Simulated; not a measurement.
# Pd3Pt4: reference runs

Reference runs on Pd3Pt4: the cell as given.

Everything below comes from runs of the program. Logs are shortened: lines on timing, memory, paths and dates and some standing lists are left out, and cuts for length are marked.

### 1 The cell of the first run

The cell holds a slab with vacuum, 7 atoms: a = 2.767 Å, b = 2.767 Å, c = 28.681 Å, α = 90.00°, β = 90.00°, γ = 120.00°.

### 2 Single point, PBE (the (0 0 1) slab of PdPt, cut from the database cell, not relaxed)

Contents of input.yaml:

```yaml
crystal:
  lattice:
    - [2.7668025956, 0.0, 0.0]
    - [-1.3834012978, 2.396121335, 0.0]
    - [0.0, 0.0, 28.6811006043]
  atoms:
    - { symbol: Pt, position: [0.3333333333, 0.6666666667, 0.2614962411] }
    - { symbol: Pd, position: [0.6666666667, 0.3333333333, 0.3409974941] }
    - { symbol: Pt, position: [0.0, 0.0, 0.420498747] }
    - { symbol: Pd, position: [0.3333333333, 0.6666666667, 0.5] }
    - { symbol: Pt, position: [0.6666666666, 0.3333333333, 0.579501253] }
    - { symbol: Pd, position: [0.0, 0.0, 0.6590025059] }
    - { symbol: Pt, position: [0.3333333333, 0.6666666666, 0.7385037589] }
hamiltonian:
  xc: pbe
  pseudopotentials: { kind: paw }
kpoints:
  mp_grid: { grid: [11, 11, 1] }
scf:
  occupations: { method: fermi_dirac, width: 0.05 }
output:
  forces: true
  eigenvalues: true
efield:
  axis: 3
  dipole_correction: true
  ramp_width: 0.04
```

Potentials or basis: built-in PAW.

Run with:

```console
$ dft run input.yaml --threads 4 --pin off --max-ram 11264MiB --backend cpu --events-out ev --progress --plain --runs-dir out
```

What it wrote:

```text
Warning: RAYON_NUM_THREADS=4 ignored (pool sized by the plan → 4); use --threads N
Engine: dft, aarch64-unknown-linux-gnu
Pseudopotentials: kind: paw
Pseudopotential: Pt, paw, valence charge 18, recommended cutoff 420 eV (normal), Pt.paw
Pseudopotential: Pd, paw, valence charge 18, recommended cutoff 420 eV (normal), Pd.paw
Functional definition: PBE
  parameter kappa = 0.804
  parameter beta = 0.06672455060314922
  exchange = pbe_x(kappa = kappa, mu = beta*pi^2/3)
  correlation = pbe_c(beta = beta)
Crystal: 7 atoms, lattice volume = 190.144 Å³
Basis set: ecut = 420 eV, 3719 PW (Γ), exchange–correlation on 40×40×384 points (8 copies of the dense FFT grid, shifted against one another)
Bands: 76, of which v1, the nominal top of the filled ones, is band 63 counted from 1 (62 counted from 0)
Symmetry: 6 space group operations
k-points: 16 of 121 (time reversal used)
Non-local potential: Pt, projectors of the file, l = 0: 3, l = 1: 2, l = 2: 2, l = 3: 1
Non-local potential: Pd, projectors of the file, l = 0: 2, l = 1: 2, l = 2: 2, l = 3: 1
PAW form: soft (Blöchl's): semilocal exchange-correlation on the pseudo side does not see the compensation charge
PAW one-centre angular grid: Pt, 590 points (default); XC on 64 Gauss nodes
PAW one-centre angular grid: Pd, 590 points (default); XC on 64 Gauss nodes
Initial density: superposition of atomic densities (neutral atoms: chi_scale 0, normalization atom), corrected by the library's trained network
Initial wavefunctions: pseudopotential atomic-orbital guess
Functional: x = pbe(κ = 0.804, μ = 0.2195149727645171), c = pbe(β = 0.06672455060314922)
SCF iter   1: F=—  HF=-71009.894247 eV  |F-HF|=—  |Δ(HF+E_count)|=         —  Δρ=2.52e-2  dr2=2.12e1  ethr=1.77e-3  p=-0.000 e·Å  D=-1.71e-13 V/Å  ΔV_dip=0.00 eV  dr2_dipole=5.45e-6  V_vac-E_F(+/−)=5.20/5.20 eV  ⟨swp⟩=7.6  Hψ=5164  notcnv=0  defer=14
efield: sawtooth ramp at fractional position 0.9800 (placed from the atoms, in the widest stretch of the axis that holds none; the zero of the levels goes with the place), width 0.0400; the density the first Hamiltonian is built on has a dipole p = -0.000 e·Å; the dipole correction subtracts the counter field D = -1.71e-13 V/Å, which shifts the + side's vacuum level by +0.00 eV against the − side's; the planar-averaged density in the ramp window peaks in size at 2.4e-5 e/Å³
preconditioner: auto → LDOS  [metal: Δε(μ)=0.003 eV  Ē_g=7.729 eV  σ=0.050 eV  W_gap=0.02  n_scr=22 (ndim 8)  ℏωp=22.5 eV  f_vac=0.409  D(μ)=14.56/eV (n_scr^D=182)  β→1.0]
SCF iter   2: F=—  HF=-71009.735572 eV  |F-HF|=—  |Δ(HF+E_count)|=   1.59e-1  Δρ=3.98e-3  dr2=1.23e-1  ethr=1.77e-3  p=0.000 e·Å  D=5.17e-5 V/Å  ΔV_dip=-0.00 eV  dr2_dipole=1.58e-9  V_vac-E_F(+/−)=5.81/5.81 eV  ⟨swp⟩=2.1  Hψ=1465  notcnv=0  defer=39
SCF iter   3: F=—  HF=-71009.747633 eV  |F-HF|=—  |Δ(HF+E_count)|=   1.21e-2  Δρ=3.06e-3  dr2=4.40e-2  ethr=9.73e-5  p=-0.000 e·Å  D=-5.43e-5 V/Å  ΔV_dip=0.00 eV  dr2_dipole=7.05e-6  V_vac-E_F(+/−)=5.58/5.58 eV  ⟨swp⟩=2.5  Hψ=1832  notcnv=0  defer=67
SCF iter   4: F=—  HF=-71009.740574 eV  |F-HF|=—  |Δ(HF+E_count)|=   7.06e-3  Δρ=6.33e-4  dr2=2.41e-3  ethr=3.49e-5  p=0.000 e·Å  D=2.59e-6 V/Å  ΔV_dip=-0.00 eV  dr2_dipole=1.98e-7  V_vac-E_F(+/−)=5.70/5.70 eV  ⟨swp⟩=2.1  Hψ=1840  notcnv=0  defer=67
SCF iter   5: F=—  HF=-71009.740590 eV  |F-HF|=—  |Δ(HF+E_count)|=   1.56e-5  Δρ=3.30e-4  dr2=4.11e-4  ethr=1.92e-6  p=0.000 e·Å  D=2.97e-6 V/Å  ΔV_dip=-0.00 eV  dr2_dipole=4.28e-8  V_vac-E_F(+/−)=5.68/5.68 eV  ⟨swp⟩=2.8  Hψ=1998  notcnv=0  defer=67
SCF iter   6: F=—  HF=-71009.740593 eV  |F-HF|=—  |Δ(HF+E_count)|=   2.99e-6  Δρ=1.99e-4  dr2=1.82e-4  ethr=3.26e-7  p=-0.000 e·Å  D=-4.52e-7 V/Å  ΔV_dip=0.00 eV  dr2_dipole=5.86e-9  V_vac-E_F(+/−)=5.68/5.68 eV  ⟨swp⟩=2.1  Hψ=1387  notcnv=0  defer=67
SCF iter   7: F=—  HF=-71009.740601 eV  |F-HF|=—  |Δ(HF+E_count)|=   8.29e-6  Δρ=7.93e-5  dr2=3.33e-5  ethr=1.44e-7  p=0.000 e·Å  D=2.95e-6 V/Å  ΔV_dip=-0.00 eV  dr2_dipole=3.24e-8  V_vac-E_F(+/−)=5.68/5.68 eV  ⟨swp⟩=1.1  Hψ=1185  notcnv=0  defer=67
SCF iter   8: F=—  HF=-71009.741003 eV  |F-HF|=—  |Δ(HF+E_count)|=   4.02e-4  Δρ=2.89e-5  dr2=8.30e-6  ethr=2.65e-8  p=-0.000 e·Å  D=-1.11e-6 V/Å  ΔV_dip=0.00 eV  dr2_dipole=2.77e-9  V_vac-E_F(+/−)=5.68/5.68 eV  ⟨swp⟩=2.2  Hψ=1654  notcnv=0  defer=66
SCF iter   9: F=—  HF=-71009.741003 eV  |F-HF|=—  |Δ(HF+E_count)|=   6.22e-7  Δρ=8.01e-6  dr2=5.61e-7  ethr=6.58e-9  p=0.000 e·Å  D=3.45e-7 V/Å  ΔV_dip=-0.00 eV  dr2_dipole=1.32e-9  V_vac-E_F(+/−)=5.68/5.68 eV  ⟨swp⟩=2.2  Hψ=1634  notcnv=0  defer=66
SCF iter  10: F=-71009.741004 eV  HF=-71009.741004 eV  |F-HF|=1.21e-9  |Δ(HF+E_count)|=   7.52e-7  Δρ=4.59e-6  dr2=6.53e-8  ethr=7.94e-11  p=-0.000 e·Å  D=-2.54e-7 V/Å  ΔV_dip=0.00 eV  dr2_dipole=1.11e-10  V_vac-E_F(+/−)=5.68/5.68 eV  ⟨swp⟩=14.9  Hψ=6072  notcnv=0
SCF 1 converged in 10 iterations: F = -71009.741004 eV  dr2 = 6.53e-8
SCF converged after 10 iterations
Free energy (F): -71009.741004 eV
Harris-Foulkes:  -71009.741004 eV  (|F-HF|=1.21e-9)
Internal energy: -71009.609681 eV  (E = F + TS)
E sigma→0 (E₀):  -71009.675343 eV
Entropy (-TS):   -0.131323 eV (-18.760 meV/atom)
Fermi energy:    9.413473 eV
Dipole field:    D = 0.000014 V/Å  (p = 0.000015 e·Å, saw-weighted, corrected)
Work function:   Φ+ = 5.6778 eV   Φ− = 5.6782 eV
Levels:          The Fermi level and band energies are counted from a zero that moves with the ramp; work functions are not
--- Per-component energies (eV) ---
  E_band       = -2460.485334
  E_kinetic    = 4086.885817
  E_local      = -218645.597754  (includes V_loc(G=0)·N_el)
  E_nonlocal   = 1451.615600
  E_hartree    = 107316.195187
  E_xc         = -1550.946531
  E_vxc        = -1843.137318  (∫ρ·V_xc dr)
  E_paw        = -49066.756680  (= ΣΔE_a)
  E_vpaw       = -2142.645004  (= ΣTr[D̂ρ^β])
  E_aug_tail   = 0.001444  (compensation charges beyond the density's cutoff)
  E_efield     = 0.000000  (sawtooth field / dipole correction)
  E_vefield    = 0.000000  (∫n·V_field dr)
  E_ewald      = 85398.993236
  E_smearing   = -0.131323  (= −TS)
  E_closure    = 0.000000  (closes the sum)
  Σ components = -71009.741004   (vs F -71009.741004, Δ=0.00e0)
--- Forces (eV/Å), atoms counted from 1 ---
  atom   1  Pt    -0.00000000     0.00000000    -0.21960378
  atom   2  Pd     0.00000000     0.00000000     0.12070291
  atom   3  Pt     0.00000000    -0.00000000     0.02247176
  atom   4  Pd    -0.00000000     0.00000000    -0.00002291
  atom   5  Pt    -0.00000000     0.00000000    -0.02246659
  atom   6  Pd    -0.00000000    -0.00000000    -0.12072453
  atom   7  Pt     0.00000000    -0.00000000     0.21960530
  max |Σ_I F_I| component: 3.79e-5 eV/Å
--- Band table (eV; the first three rows and the last of 16) ---
  k-point 0: bands = ["-88.9298", "-88.9298", "-88.4686", "-88.4686", "-74.7571", "-74.7404", "-74.7404", "-43.1117", "-43.1045", "-42.9842", "-42.9842", "-42.9841", "-42.9841", "-42.6242", "-42.6242", "-42.6242", "-42.6242", "-42.4363", "-42.4363", "-40.5493", "-40.5185", "-40.5171", "-40.2967", "-40.2967", "-40.2869", "-40.2869", "-40.2869", "-40.2869", "0.7149", "1.1464", "1.8643", "1.9584", "3.4632", "3.6561", "3.7895", "5.8955", "5.9643", "5.9643", "6.0432", "6.0928", "6.0928", "6.2278", "6.3267", "6.4616", "6.4616", "6.4704", "6.4704", "6.5033", "6.5033", "6.6607", "6.6607", "6.7897", "6.7897", "7.0401", "8.0108", "8.0108", "8.0351", "8.0351", "8.1587", "8.1587", "8.2769", "8.5468", "8.5468", "8.9521", "8.9521", "9.2968", "9.2968", "9.4197", "9.4197", "9.8190", "10.1706", "14.8081", "15.1162", "16.0473", "17.0819", "17.5030"]
  k-point 1: bands = ["-88.9280", "-88.9280", "-88.4667", "-88.4667", "-74.7544", "-74.7377", "-74.7377", "-43.1073", "-43.1007", "-43.0141", "-43.0140", "-42.9916", "-42.9914", "-42.6540", "-42.6540", "-42.6315", "-42.6315", "-42.4324", "-42.4324", "-40.5464", "-40.5159", "-40.5147", "-40.3204", "-40.3106", "-40.3106", "-40.3026", "-40.2928", "-40.2928", "1.0074", "1.4369", "2.1610", "2.2599", "3.6758", "3.8730", "4.0101", "5.6840", "5.7481", "5.8203", "6.1036", "6.1588", "6.1603", "6.1793", "6.3001", "6.3459", "6.4339", "6.5090", "6.6181", "6.6224", "6.6708", "6.6842", "6.6987", "6.7894", "6.7954", "6.9499", "7.4663", "7.7719", "7.7777", "8.0044", "8.0268", "8.1994", "8.2194", "8.4444", "8.5312", "8.5633", "8.9525", "9.0758", "9.2948", "9.4277", "9.8668", "10.8880", "11.3928", "15.0118", "15.3343", "16.1846", "17.2061", "17.6700"]
  k-point 2: bands = ["-88.9231", "-88.9231", "-88.4618", "-88.4618", "-74.7473", "-74.7305", "-74.7305", "-43.0961", "-43.0937", "-43.0933", "-43.0903", "-43.0111", "-43.0110", "-42.7334", "-42.7334", "-42.6511", "-42.6511", "-42.4217", "-42.4217", "-40.5386", "-40.5089", "-40.5083", "-40.3836", "-40.3737", "-40.3737", "-40.3181", "-40.3084", "-40.3084", "1.8047", "2.2082", "2.9284", "3.0348", "4.1593", "4.3704", "4.5106", "5.1802", "5.4305", "5.4684", "5.5947", "5.8714", "5.9544", "6.1850", "6.2199", "6.3740", "6.4902", "6.6086", "6.6468", "6.7350", "6.8146", "6.8961", "6.9866", "7.0610", "7.2402", "7.2764", "7.3234", "7.3843", "7.5680", "7.6505", "7.8194", "7.9734", "8.1832", "8.2407", "8.5812", "8.7263", "8.9396", "9.2904", "9.4512", "9.8492", "10.9593", "12.2288", "13.0900", "15.5842", "15.9836", "16.5748", "17.6998", "18.1712"]
  k-point 15: bands = ["-88.9043", "-88.9043", "-88.4428", "-88.4428", "-74.7195", "-74.7028", "-74.7027", "-43.2773", "-43.2760", "-43.2062", "-43.2054", "-43.0509", "-43.0503", "-42.9160", "-42.9160", "-42.8454", "-42.8454", "-42.3806", "-42.3806", "-40.5299", "-40.5197", "-40.5195", "-40.5103", "-40.4823", "-40.4822", "-40.4732", "-40.4633", "-40.4633", "4.2691", "4.4914", "4.5631", "4.6631", "4.8254", "4.9266", "4.9355", "5.1037", "5.2123", "5.3236", "5.3271", "5.5351", "5.7401", "5.8147", "5.8658", "6.1630", "6.3415", "6.4440", "6.5939", "6.7775", "6.8668", "6.9308", "7.3901", "7.6024", "7.7633", "7.9398", "8.1122", "8.1837", "8.8230", "8.9595", "9.0447", "9.1227", "9.2104", "9.3198", "9.3509", "13.9405", "14.1088", "14.3562", "14.9047", "15.1636", "15.3627", "15.7476", "15.9112", "16.6468", "16.7665", "17.1931", "17.4707", "18.1711"]
```

It took 6.1 s on 4 threads of Arm Neoverse V1, shared host; peak memory 0.66 GiB.

What came out:

```yaml
Free_energy: -71009.7410 eV
Largest_force: 0.220 eV/Å
Band_gap_on_the_k_mesh: none (metal or under the smearing width)
Work_function_of_the_upper_face: 5.68 eV
Work_function_of_the_lower_face: 5.68 eV
Dipole_across_the_slab: 0.000 e·Å
```

Forces on the atoms (eV/Å):
```
Pt   0.000  0.000 -0.220
Pd   0.000  0.000  0.121
Pt   0.000  0.000  0.022
Pd   0.000  0.000  0.000
Pt   0.000  0.000 -0.022
Pd   0.000  0.000 -0.121
Pt   0.000  0.000  0.220
```

Levels at points of the mesh, in eV from the Fermi level:
```
           k point  band 62  band 63  band 64  band 65  band 66  band 67
(0.00, 0.00, 0.00)    -0.87    -0.87    -0.46    -0.46    -0.12    -0.12
```
